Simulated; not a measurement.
# MoS2: stress in a strained cell, part 2 of 2

Aim: deform MoS2 (equal xx and yy strain of -3 %) and compute stress, forces and field gradients with LAPW, PAW and all-electron datasets made for the crystal.

DFT PBE; a database cell (COD). «Crystal datasets» are all-electron PAW datasets made for this crystal. The steps go on from the part before.

### 5 Datasets made for this crystal

Input file input.yaml:

```yaml
crystal:
  lattice:
    - [1.5340553461, 0.885687267, 6.12333]
    - [-1.5340553461, 0.885687267, 6.12333]
    - [0.0, -1.771374534, 6.12333]
  atoms:
    - { symbol: Mo, position: [0.0, 0.0, 0.0] }
    - { symbol: S, position: [0.7484, 0.7484, 0.7484] }
    - { symbol: S, position: [0.5849, 0.5849, 0.5849] }
kpoints:
  mp_grid: { grid: [13, 13, 13] }
scf:
  occupations: { method: fermi_dirac, width: 0.05 }
hamiltonian:
  xc: pbe
  pseudopotentials: { kind: all_electron, datasets: crystal }
output:
  forces: true
  stress: true
  eigenvalues: true
  efg: { contact_densities: true }
```

Started as:

```
$ dft run input.yaml --threads 1 --pin off --max-ram 4096MiB --backend cpu --events-out ev --progress --plain --runs-dir out
```

Standard output:

```text
basis.fft_grid_basis auto: the FFT boxes are laid along the combinations [[1, 0, -1], [0, 1, -1], [0, 0, 1]] of the cell's own vectors, 3.068, 3.068 and 6.374 Å long. The dense box has 18×18×40 points. Along the cell's own vectors, as sized, it would have 40×40×40, 4.94 times as many. Of the 6 symmetry operations that the crystal satisfies within crystal.symmetry.tolerance (time reversal apart; of a slab, those that keep its plane) the dense box along the cell's own vectors carries 6, and the one as laid loses 4 of those. basis.fft_grid_basis: typed keeps the cell's own vectors: state it where this run's energies or levels are differenced outside the engine with another run's, or held beside a run that keeps those vectors.
hamiltonian.pseudopotentials.datasets: crystal makes datasets for this crystal and solves the spheres of its atoms anew in each pass: cutoff 320.0 eV, the density's 1280.0 eV; for an error of 0.50 meV an atom under PBE, 1.5 meV for the cell; an energy difference from a run of another recipe may be off by several times the error for the cell, under r2SCAN by more, where some 0.1 meV an atom stays at smaller errors; S in spheres of 1.048 Å, 6 of its electrons in bands; Mo in spheres of 1.270 Å, 14 of its electrons in bands
band count auto-derived: 19 (N_el = 26.0; filled up to band 13; 17 by the electrons, moments and atoms)
Mo: output.efg is read without spin–orbit coupling, which moves field gradients at and beside such atoms by some per cent and up to a factor of two; PAW files take it under magnetization.noncollinear and magnetization.spin_orbit
Engine: dft
Pseudopotentials: kind: all_electron
Pseudopotential: Mo, paw, valence charge 14, recommended cutoff 320 eV (normal), Koelling and Harmon's equation, gaussian nucleus
Pseudopotential: S, paw, valence charge 6, recommended cutoff 320 eV (normal), Koelling and Harmon's equation, gaussian nucleus
Functional definition: PBE
  parameter kappa = 0.804
  parameter beta = 0.06672455060314922
  exchange = pbe_x(kappa = kappa, mu = beta*pi^2/3)
  correlation = pbe_c(beta = beta)
Crystal: 3 atoms, lattice volume = 49.918 Å³
Basis set: ecut = 320 eV, 647 PW (Γ), FFT grids on a1−a3, a2−a3, a3, exchange–correlation on 36×36×80 points (8 copies of the dense FFT grid, shifted against one another)
Bands: 19, of which v1, the nominal top of the filled ones, is band 13 counted from 1 (12 counted from 0)
Symmetry: 6 space group operations
Space group: R3m (ITA 160), of the structure as read, at distance tolerance 3.7e-5 Å
k-points: 231 of 2197 (time reversal used)
Non-local potential: Mo, projectors of the file, l = 0: 2, l = 1: 2, l = 2: 2
Non-local potential: S, projectors of the file, l = 0: 1, l = 1: 1, l = 2: 2
PAW form: soft (Blöchl's): semilocal exchange-correlation on the pseudo side does not see the compensation charge
PAW one-centre angular grid: Mo, 590 points (default); XC on its mesh's 1857 points in the sphere
PAW one-centre angular grid: S, 110 points (default); XC on its mesh's 1899 points in the sphere
Initial density: superposition of atomic densities (neutral atoms: chi_scale 0, normalization atom)
Initial wavefunctions: pseudopotential atomic-orbital guess
Functional: x = pbe(κ = 0.804, μ = 0.2195149727645171), c = pbe(β = 0.06672455060314922)
iter 1 solved again at ethr=2.12e-2 eV; its pass at ethr=1.00e-1 eV (dr2=5.52e0 eV) is discarded
SCF iter   1: F=—  HF=-131906.764394 eV  |F-HF|=—  |Δ(HF+E_count)|=         —  Δρ=9.09e-2  dr2=5.62e0  ethr=2.12e-2  ⟨swp⟩=2.1  Hψ=23306  notcnv=0
preconditioner: auto → none  [insulator: Δε(μ)=0.902 eV  Ē_g=10.957 eV  σ=0.050 eV  W_gap=1.00  n_scr=10 (ndim 8)  ℏωp=22.3 eV  f_vac=0.002  D(μ)=0.00/eV (n_scr^D=0)  ε∞_Penn≈5.1]
SCF iter   2: F=—  HF=-131907.011553 eV  |F-HF|=—  |Δ(HF+E_count)|=   2.47e-1  Δρ=9.61e-2  dr2=1.13e1  ethr=2.12e-2  ⟨swp⟩=3.9  Hψ=12740  notcnv=0
SCF iter   3: F=—  HF=-131905.659608 eV  |F-HF|=—  |Δ(HF+E_count)|=    1.35e0  Δρ=3.53e-2  dr2=1.29e0  ethr=2.12e-2  ⟨swp⟩=3.7  Hψ=11132  notcnv=0  defer=1
iter 4 solved again at ethr=1.45e-4 eV; its pass at ethr=4.97e-3 eV (dr2=3.76e-2 eV) is discarded
SCF iter   4: F=—  HF=-131905.477041 eV  |F-HF|=—  |Δ(HF+E_count)|=   1.83e-1  Δρ=1.02e-2  dr2=3.52e-2  ethr=1.45e-4  ⟨swp⟩=3.5  Hψ=20659  notcnv=0  defer=47
SCF iter   5: F=—  HF=-131905.476194 eV  |F-HF|=—  |Δ(HF+E_count)|=   8.47e-4  Δρ=2.52e-3  dr2=3.74e-3  ethr=1.35e-4  ⟨swp⟩=3.2  Hψ=9573  notcnv=0  defer=28
SCF iter   6: F=—  HF=-131905.476710 eV  |F-HF|=—  |Δ(HF+E_count)|=   5.15e-4  Δρ=3.78e-4  dr2=3.22e-5  ethr=1.44e-5  ⟨swp⟩=2.6  Hψ=7911  notcnv=0  defer=10
SCF iter   7: F=—  HF=-131905.476749 eV  |F-HF|=—  |Δ(HF+E_count)|=   3.99e-5  Δρ=3.27e-4  dr2=8.84e-5  ethr=1.24e-7  ⟨swp⟩=3.5  Hψ=11277  notcnv=0  defer=3
SCF iter   8: F=—  HF=-131905.476745 eV  |F-HF|=—  |Δ(HF+E_count)|=   4.36e-6  Δρ=1.56e-4  dr2=3.90e-5  ethr=1.24e-7  ⟨swp⟩=3.0  Hψ=8682  notcnv=0  defer=2
SCF iter   9: F=—  HF=-131905.476738 eV  |F-HF|=—  |Δ(HF+E_count)|=   7.14e-6  Δρ=3.78e-5  dr2=5.46e-7  ethr=1.24e-7  ⟨swp⟩=2.9  Hψ=7659  notcnv=0  defer=1
SCF iter  10: F=—  HF=-131905.476738 eV  |F-HF|=—  |Δ(HF+E_count)|=   1.07e-7  Δρ=1.15e-5  dr2=1.85e-7  ethr=2.10e-9  ⟨swp⟩=3.0  Hψ=9474  notcnv=0
SCF iter  11: F=-131905.476738 eV  HF=-131905.476738 eV  |F-HF|=6.64e-9  |Δ(HF+E_count)|=   3.09e-8  Δρ=3.42e-6  dr2=7.77e-9  ethr=7.13e-10  ⟨swp⟩=3.0  Hψ=7858  notcnv=0
SCF 1 converged in 11 iterations: F = -131905.476735 eV  dr2 = 7.77e-9
  Residual-converged pass: ⟨swp⟩=3.7  Hψ=9834  notcnv=0  max |occ|·‖R‖ = 6.5e-6 eV (tolerance 6.5e-6 eV)  dr2=8.46e-9  dr2_onsite=3.78e-9  max |Δocc| = 4.9e-10
SCF converged after 11 iterations
Free energy (F): -131905.476735 eV
Harris-Foulkes:  -131905.476735 eV  (|F-HF|=6.64e-9)
Internal energy: -131905.476735 eV  (E = F + TS)
E sigma→0 (E₀):  -131905.476735 eV
Entropy (-TS):   -0.000000 eV (-0.000 meV/atom)
Past the cutoff: the bands carry plane waves up to 1.75 times it, of which those up to 1.5 times it add -0.000168 eV an atom, each by itself; the spheres take 0.000089 eV an atom off the energy for waves past 1.75 times it
By the cutoff:   a pressure is off by up to 0.005 GPa (1.2 times the spheres' own share and the shells' term, over an atom's volume, and 0.004 GPa: a bound that held against runs at twice the plane waves)
Past the cutoffs: a stress includes 0.0008 GPa for waves and charges beyond them, in addition to the slope of what the spheres take
In the spheres:  the bands' charges fall short by 2.5e-7 e at most (sound up to 1e-3)
Fermi energy:    13.988246 eV
--- Per-component energies (eV) ---
  The terms above E_closure are by the made datasets' own strengths, without shells solved beside the bands.
--- Forces (eV/Å), atoms counted from 1 ---
  atom   1  Mo     0.00000000     0.00000000    -0.00264295
  atom   2  S      0.00000000     0.00000000     2.10697571
  atom   3  S      0.00000000    -0.00000000    -2.10433810
  max |Σ_I F_I| component: 5.35e-6 eV/Å
--- Stress (GPa, compression-positive) ---
       20.221691       0.000000       0.000000
        0.000000      20.221691       0.000000
        0.000000       0.000000      23.066915
  P = ⅓ Tr σ = 21.1701 GPa (211.701 kbar)
--- PAW observables at the nuclei: V_zz in 10²¹ V/m², potentials from the cell's mean, atoms counted from 1 ---
  atom   1  Mo V_zz =    -8.701884   η = 0.0000   by run symmetry: allowed
            electrostatic potential = -6352.848189 V   contact ρ = 595313.147956 e/Å³
  atom   2  S  V_zz =    -6.427558   η = 0.0000   by run symmetry: allowed
            electrostatic potential = -1637.875488 V   contact ρ = 19788.653928 e/Å³
  atom   3  S  V_zz =    -6.287212   η = 0.0000   by run symmetry: allowed
            electrostatic potential = -1637.871924 V   contact ρ = 19788.701765 e/Å³
--- Band table (eV; the first three rows and the last of 231) ---
  k-point 0: bands = ["-47.9524", "-22.2132", "-21.8638", "-21.8638", "-2.0962", "-0.1754", "6.0607", "9.7734", "9.7734", "11.0668", "11.0668", "12.0827", "12.1688", "15.8083", "15.8083", "16.3395", "16.3395"]
  k-point 1: bands = ["-47.9488", "-22.2063", "-21.8976", "-21.8713", "-1.9901", "-0.1472", "6.1773", "9.5657", "9.8858", "10.6443", "10.9029", "12.1210", "12.3690", "15.7231", "15.9847", "15.9907", "16.2211"]
  k-point 2: bands = ["-47.9388", "-22.1870", "-21.9904", "-21.8920", "-1.6854", "-0.0662", "6.4805", "9.0833", "9.9082", "10.2047", "10.5085", "12.0845", "12.4052", "15.2918", "15.8022", "15.9229", "16.4319"]
  k-point 230: bands = ["-47.9488", "-22.2064", "-21.8976", "-21.8713", "-1.7747", "-0.5285", "7.0662", "9.5566", "9.6133", "9.8745", "10.9251", "11.2298", "13.3672", "15.7527", "16.0494", "16.0776", "16.1273"]
```

It took 80 s on 1 thread of Arm Neoverse V1, shared host; peak memory 1.2 GiB.

Read from it: pressure 21.17 GPa; gap on the k mesh 1.06 eV (an odd mesh misses the zone boundary); largest force 2.107 eV/Å; Vzz Mo1 -8.70 (η = 0.00), S2 -6.43 (η = 0.00), S3 -6.29 (η = 0.00) (10²¹ V/m²).

### 6 Side by side

Stress (GPa, compression positive):

```csv
method,xx,yy,zz,yz,xz,xy
LAPW,20.22,20.22,23.07,0.00,0.00,0.00
PAW,20.20,20.20,23.05,0.00,0.00,0.00
crystal datasets,20.22,20.22,23.07,0.00,0.00,0.00
```

Forces (eV/Å):

```csv
atom,LAPW x,LAPW y,LAPW z,PAW x,PAW y,PAW z,crystal datasets x,crystal datasets y,crystal datasets z
Mo1,0.000,0.000,-0.003,0.000,0.000,-0.002,0.000,0.000,-0.003
S2,0.000,0.000,2.107,0.000,0.000,2.106,0.000,0.000,2.107
S3,0.000,0.000,-2.104,0.000,0.000,-2.103,0.000,0.000,-2.104
```

| method | pressure (GPa) | gap on the k mesh (eV) | largest force (eV/Å) | Vzz Mo1 (10²¹ V/m²) | Vzz S2 (10²¹ V/m²) | Vzz S3 (10²¹ V/m²) | SCF cycles, all passes |
| --- | --- | --- | --- | --- | --- | --- | --- |
| LAPW | 21.17 | 1.06 | 2.107 | – | – | – | 10 |
| PAW | 21.15 | 1.05 | 2.106 | -8.70 | -6.42 | -6.28 | 8 |
| crystal datasets | 21.17 | 1.06 | 2.107 | -8.70 | -6.43 | -6.29 | 11 |

### 7 Results

What follows sums up all 2 parts.

| quantity | value |
| --- | --- |
| pressure | LAPW 21.17, PAW 21.15, crystal datasets 21.17 GPa |
| largest shear or deviatoric stress (LAPW) | 1.90 GPa |

The largest part of the stress beyond the pressure is 1.90 GPa in size, in the zz component; the atoms are carried along and not relaxed. No run of the undeformed cell stands beside it, so the pressure holds what the given cell had before the change. PAW: stress within 0.02 GPa of LAPW, forces within 1 meV/Å. Crystal datasets: stress within 0.01 GPa of LAPW, forces within 1 meV/Å.
